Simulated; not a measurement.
# AlGa: a trial structure relaxed, part 2 of 2

Aim: relax a trial structure of AlGa and see where it ends.

DFT PBE, scalar-relativistic, plane waves, PAW.

## (4) Relaxation on the finer mesh

The end of the coarse run is made exact in the group found at a tolerance of 0.06 Å and reduced to its primitive cell.

Input file input.yaml:

```yaml
crystal:
  lattice:
    - [4.4425402464, 0.0, 0.0]
    - [-2.2212701232, 3.8473527107, 0.0]
    - [0.0, 0.0, 5.2531461657]
  atoms:
    - { symbol: Al, position: [0.3333333333, 0.6666666667, 0.25] }
    - { symbol: Al, position: [0.6666666667, 0.3333333333, 0.75] }
    - { symbol: Ga, position: [0.0, 0.0, 0.25] }
    - { symbol: Ga, position: [0.0, 0.0, 0.75] }
basis:
  ecutwfc: 420
kpoints:
  mp_grid: { grid: [12, 12, 10] }
hamiltonian:
  xc: pbe
scf:
  occupations: { method: gaussian, width: 0.1 }
output:
  forces: true
  stress: true
  eigenvalues: true
relax:
  adjacent_minimum: "off"
  f_tol: 0.01
  max_steps: 80
  cell: { stress_tol: 0.05 }
```

The run is started by

```console
dft run input.yaml --threads 1 --pin off --max-ram 2560MiB --backend cpu --events-out ev --progress --plain --runs-dir out
```

Output, cut to the lines that bear on the results:

```text
Warning: RAYON_NUM_THREADS=1 ignored (pool sized by the plan → 1); use --threads N
[...]
Pseudopotentials: kind: paw
Pseudopotential: Al, paw, valence charge 3, recommended cutoff 420 eV (normal), Al.paw
Pseudopotential: Ga, paw, valence charge 13, recommended cutoff 420 eV (normal), Ga.paw
Functional definition: PBE
[...]
Crystal: 4 atoms, lattice volume = 89.787 Å³
Basis set: ecut = 420 eV, 1787 PW (Γ), exchange–correlation on 60×60×72 points (8 copies of the dense FFT grid, shifted against one another)
Bands: 20, of which v1, the nominal top of the filled ones, is band 16 counted from 1 (15 counted from 0)
Symmetry: 24 space group operations
Space group: P63/mmc (ITA 194), of the structure as read, at distance tolerance 4.5e-5 Å
k-points: 114 of 1440
[...]
SCF iter   1: F=—  HF=-8639.813582 eV  |F-HF|=—  |Δ(HF+E_count)|=         —  Δρ=2.24e-3  dr2=9.43e-3  ethr=1.77e-3  ⟨swp⟩=5.9  Hψ=11168  notcnv=0
[...]
        0.000000       0.000000       0.027651
  P = ⅓ Tr σ = 0.0216 GPa (0.216 kbar)
--- Band table (eV; the first three rows and the last of 114) ---
  k-point 0: bands = ["-8.8095", "-8.6040", "-8.6040", "-8.5207", "-8.5207", "-8.4830", "-8.4830", "-8.3817", "-8.3817", "-8.3406", "-3.6331", "0.8621", "2.5737", "5.5417", "5.5417", "6.2750", "7.2727", "7.2727", "8.8609", "10.0644"]
[...]
--- Relaxed structure (3 steps of the walk, 3 accepted, 1 SCFs on fresh bases) ---
  F+E_penalty+E_count = -8639.81392217 eV   max|allowed force component| = 1.064e-16 eV/Å   (the final SCF, on the basis selected at the relaxed cell)
  cell:  # Å, volume = 89.9061 Å³
    - [4.421387876166906, 0.0, 0.0]
    - [-2.210693938083453, 3.829034220745066, 0.0]
    - [0.0, 0.0, 5.310569326174746]
  atoms:
    - { symbol: Al, position: [0.33333333333333337, 0.6666666666666667, 0.25] }
    - { symbol: Al, position: [0.6666666666666667, 0.33333333333333337, 0.75] }
    - { symbol: Ga, position: [-5.515213332248585e-34, -4.672133671961565e-34, 0.25] }
    - { symbol: Ga, position: [3.113685757770339e-34, 3.3372383371154026e-34, 0.75] }
```

Run time: 57 s. Hardware: 1 thread of Intel Xeon Platinum 8259CL at 2.50GHz (Skylake/Cascade Lake), shared host; peak memory 0.54 GiB.

Step by step:

| step | E - E(step 1) (eV/cell) | largest force component (eV/Å) | pressure (GPa) | volume (Å³) |
| --- | --- | --- | --- | --- |
| 1 | 0.0000 | 0.0000 | -0.09 | 89.79 |
| 2 | -0.0039 | 0.0000 | -0.05 | 89.93 |
| 3 | -0.0043 | 0.0000 | 0.02 | 89.91 |
| 4 | -0.0043 | 0.0000 | 0.02 | 89.91 |

Step 1 is the start. Step 4 repeats the geometry before it on a plane-wave basis chosen anew for that cell, so its energy need not be comparable with the rows above.

|  | before | after | change |
| --- | --- | --- | --- |
| a (Å) | 4.443 | 4.421 | -0.5 % |
| b (Å) | 4.443 | 4.421 | -0.5 % |
| c (Å) | 5.253 | 5.311 | +1.1 % |
| volume (Å³/atom) | 22.45 | 22.48 | +0.1 % |
| shortest distance (Å) | 2.565 | 2.553 | -0.5 % |
| space group (0.01 Å) | P6_3/mmc | P6_3/mmc | same |

Forces and stress were held to the start's 24 operations: a distortion of lower symmetry was not tested.

## (5) The same system, input altered

Input file input.yaml:

```yaml
crystal:
  lattice:
    - [4.4213878762, 0.0, 0.0]
    - [-2.2106939381, 3.8290342207, 0.0]
    - [0.0, 0.0, 5.3105693262]
  atoms:
    - { symbol: Al, position: [0.3333333333, 0.6666666667, 0.25], spin: 0.2 }
    - { symbol: Al, position: [0.6666666667, 0.3333333333, 0.75], spin: 0.2 }
    - { symbol: Ga, position: [0.0, 0.0, 0.25], spin: 0.2 }
    - { symbol: Ga, position: [0.0, 0.0, 0.75], spin: 0.2 }
kpoints:
  mp_grid: { grid: [12, 12, 10] }
hamiltonian:
  xc: pbe
  pseudopotentials: { kind: nc, accuracy: standard }
scf:
  occupations: { method: gaussian, width: 0.1 }
output:
  forces: true
  eigenvalues: true
  stress: true
magnetization:
  spin_polarized: true
```

The run is started by

```console
dft run input.yaml --threads 1 --pin off --max-ram 2560MiB --backend cpu --events-out ev --progress --plain --runs-dir out
```

Output:

```text
Warning: RAYON_NUM_THREADS=1 ignored (pool sized by the plan → 1); use --threads N
[... 1 set-up line as earlier in the session ...]
Pseudopotentials: kind: nc
Pseudopotential: Al, nc, valence charge 3, recommended cutoff 544.227725 eV (normal), Al.nc.paw (PseudoDojo's, or run here from an input of PseudoDojo's; its table is named by hamiltonian.pseudopotentials.accuracy)
Pseudopotential: Ga, nc, valence charge 13, recommended cutoff 1088.45545 eV (normal), Ga.nc.paw (PseudoDojo's, or run here from an input of PseudoDojo's; its table is named by hamiltonian.pseudopotentials.accuracy)
[... 5 set-up lines as earlier in the session ...]
Crystal: 4 atoms, lattice volume = 89.906 Å³
Basis set: ecut = 1088.45545 eV, 7367 PW (Γ), exchange–correlation on 96×96×120 points (8 copies of the dense FFT grid, shifted against one another)
Bands: 21, of which v1, the nominal top of the filled ones, is band 16 counted from 1 (15 counted from 0)
[... 2 set-up lines as earlier in the session ...]
Magnetic group: BNS 194.263 (UNI 1493), of the structure as read, at distance tolerance 4.5e-5 Å
k-points: 114 of 1440
Non-local potential: Al, projectors of the file, l = 0: 2, l = 1: 2, l = 2: 2
Non-local potential: Ga, projectors of the file, l = 0: 2, l = 1: 2, l = 2: 2
Initial density: superposition of atomic densities (chi_scale 0.1, normalization cell)
Starting moments: Σ|m| = 0.8 μB on 4 of 4 sites
[... 2 set-up lines as earlier in the session ...]
iter 1 solved again at ethr=2.32e-3 eV; its pass at ethr=3.10e-3 eV (dr2=7.43e-1 eV) is discarded
SCF iter   1: F=—  HF=-4286.891903 eV  |F-HF|=—  |Δ(HF+E_count)|=         —  Δρ=2.08e-2 (↑2.08e-2 ↓1.28e-2)  dr2=7.50e-1  dr2_m=8.55e-2  M=0.103 μB ∫|m|=0.103 μB  β_m=0.30  ethr=2.32e-3  ⟨swp⟩=1.0  Hψ=29242  notcnv=0
preconditioner: auto → Kerker (q_TF=auto, 2.297 Å⁻¹)  [metal: Δε(μ)=0.010 eV  Ē_g=13.133 eV  σ=0.100 eV  W_gap=0.05  n_scr=20 (ndim 8)  ℏωp=22.2 eV  f_vac=0.000  D(μ)=1.28/eV (n_scr^D=2)]
spin=Collinear: Kerker preconditioning applied to the charge; magnetization (m = ρ↑ − ρ↓) channel mixes plain (no charge-response kernel on spin).
SCF iter   2: F=—  HF=-4286.828279 eV  |F-HF|=—  |Δ(HF+E_count)|=   6.36e-2  Δρ=1.49e-2 (↑1.49e-2 ↓1.02e-2)  dr2=4.66e-1  dr2_m=4.31e-2  M=0.078 μB ∫|m|=0.079 μB  β_m=0.30  ethr=2.32e-3  ⟨swp⟩=1.0  Hψ=4788  notcnv=0
SCF iter   3: F=—  HF=-4286.748981 eV  |F-HF|=—  |Δ(HF+E_count)|=   7.93e-2  Δρ=9.36e-3 (↑3.78e-3 ↓9.36e-3)  dr2=4.74e-2  dr2_m=2.16e-2  M=0.059 μB ∫|m|=0.060 μB  β_m=0.30  ethr=1.46e-3  ⟨swp⟩=2.4  Hψ=9626  notcnv=0  defer=2
SCF iter   4: F=—  HF=-4286.740816 eV  |F-HF|=—  |Δ(HF+E_count)|=   8.16e-3  Δρ=4.90e-3 (↑2.96e-3 ↓4.90e-3)  dr2=1.14e-2  dr2_m=1.10e-2  M=0.046 μB ∫|m|=0.046 μB  β_m=0.30  ethr=1.48e-4  ⟨swp⟩=2.3  Hψ=8170  notcnv=0  defer=4
SCF iter   5: F=—  HF=-4286.741433 eV  |F-HF|=—  |Δ(HF+E_count)|=   6.17e-4  Δρ=2.78e-3 (↑2.78e-3 ↓2.60e-3)  dr2=1.01e-3  dr2_m=5.57e-3  M=0.035 μB ∫|m|=0.035 μB  β_m=0.30  ethr=3.57e-5  ⟨swp⟩=2.9  Hψ=8612  notcnv=0  defer=4
SCF iter   6: F=—  HF=-4286.743305 eV  |F-HF|=—  |Δ(HF+E_count)|=   1.87e-3  Δρ=1.91e-3 (↑1.82e-3 ↓1.91e-3)  dr2=9.47e-5  dr2_m=2.83e-3  M=0.027 μB ∫|m|=0.027 μB  β_m=0.30  ethr=3.15e-6  ⟨swp⟩=2.0  Hψ=6163  notcnv=0  defer=4
SCF iter   7: F=—  HF=-4286.744063 eV  |F-HF|=—  |Δ(HF+E_count)|=   7.59e-4  Δρ=1.36e-3 (↑1.31e-3 ↓1.36e-3)  dr2=5.21e-5  dr2_m=1.45e-3  M=0.020 μB ∫|m|=0.021 μB  β_m=0.30  ethr=2.96e-7  ⟨swp⟩=2.0  Hψ=5689  notcnv=0  defer=4
Mixer restart at iter 7: flushing history
spin-set hold released at iteration 7 (site moments contracting): the magnetisation degrees of freedom join the quasi-Newton model from the next iteration; the mixer history was flushed
SCF iter   8: F=—  HF=-4286.744440 eV  |F-HF|=—  |Δ(HF+E_count)|=   3.77e-4  Δρ=9.75e-4 (↑9.41e-4 ↓9.75e-4)  dr2=3.39e-5  dr2_m=7.43e-4  M=0.015 μB ∫|m|=0.016 μB  β_m=0.65  ethr=1.63e-7  ⟨swp⟩=1.6  Hψ=5280  notcnv=0  defer=4
SCF iter   9: F=—  HF=-4286.744940 eV  |F-HF|=—  |Δ(HF+E_count)|=   4.99e-4  Δρ=5.54e-5 (↑4.94e-5 ↓5.54e-5)  dr2=3.89e-6  dr2_m=1.83e-6  M=0.002 μB ∫|m|=0.003 μB  β_m=0.82  ethr=1.06e-7  ⟨swp⟩=3.0  Hψ=9221  notcnv=0  defer=4
SCF iter  10: F=—  HF=-4286.744948 eV  |F-HF|=—  |Δ(HF+E_count)|=   8.39e-6  Δρ=2.12e-5 (↑1.93e-5 ↓2.12e-5)  dr2=1.26e-6  dr2_m=2.03e-7  M=0.000 μB ∫|m|=0.001 μB  β_m=0.91  ethr=1.21e-8  ⟨swp⟩=2.0  Hψ=6144  notcnv=0  defer=4
SCF iter  11: F=—  HF=-4286.744950 eV  |F-HF|=—  |Δ(HF+E_count)|=   1.61e-6  Δρ=5.45e-6 (↑5.45e-6 ↓4.24e-6)  dr2=6.97e-8  dr2_m=1.14e-8  M=-0.000 μB ∫|m|=0.000 μB  β_m=0.96  ethr=3.13e-10  ⟨swp⟩=4.0  Hψ=20276  notcnv=0
Error: SIGTERM received: cancelled by the caller after 11 completed SCF iterations
```

Wall time 78 s (1 thread of Intel Xeon Platinum 8259CL at 2.50GHz (Skylake/Cascade Lake), shared host).

## (6) Reading the log

The clock ran out, after 11 SCF iterations.

The size of the job: 4 atoms, 21 bands, 11 SCF cycles over all loops.


## (7) Outcome

The summary covers parts 1 to 2. Changes of volume or cell count from the first structure of part 1.

```
                              quantity                                                                       value
symmetry at the end (tolerance 0.05 Å)                                              space group P6_3/mmc (No. 194)
                     conventional cell  a = 4.421 Å, b = 4.421 Å, c = 5.311 Å, α = 90.00°, β = 90.00°, γ = 120.00°
                                volume                                                               22.48 Å³/atom
              energy over the elements                                                               +0.31 eV/atom
                       gap on the mesh                                                                none (metal)
```

What this shows: The space group P6_3/mmc (No. 194) is kept, and the volume per atom grows by 15.8 % from the first guess. The formation energy is positive, so the separate elements lie lower. No finished test with a distortion of lower symmetry is shown, so the end may be a saddle point.
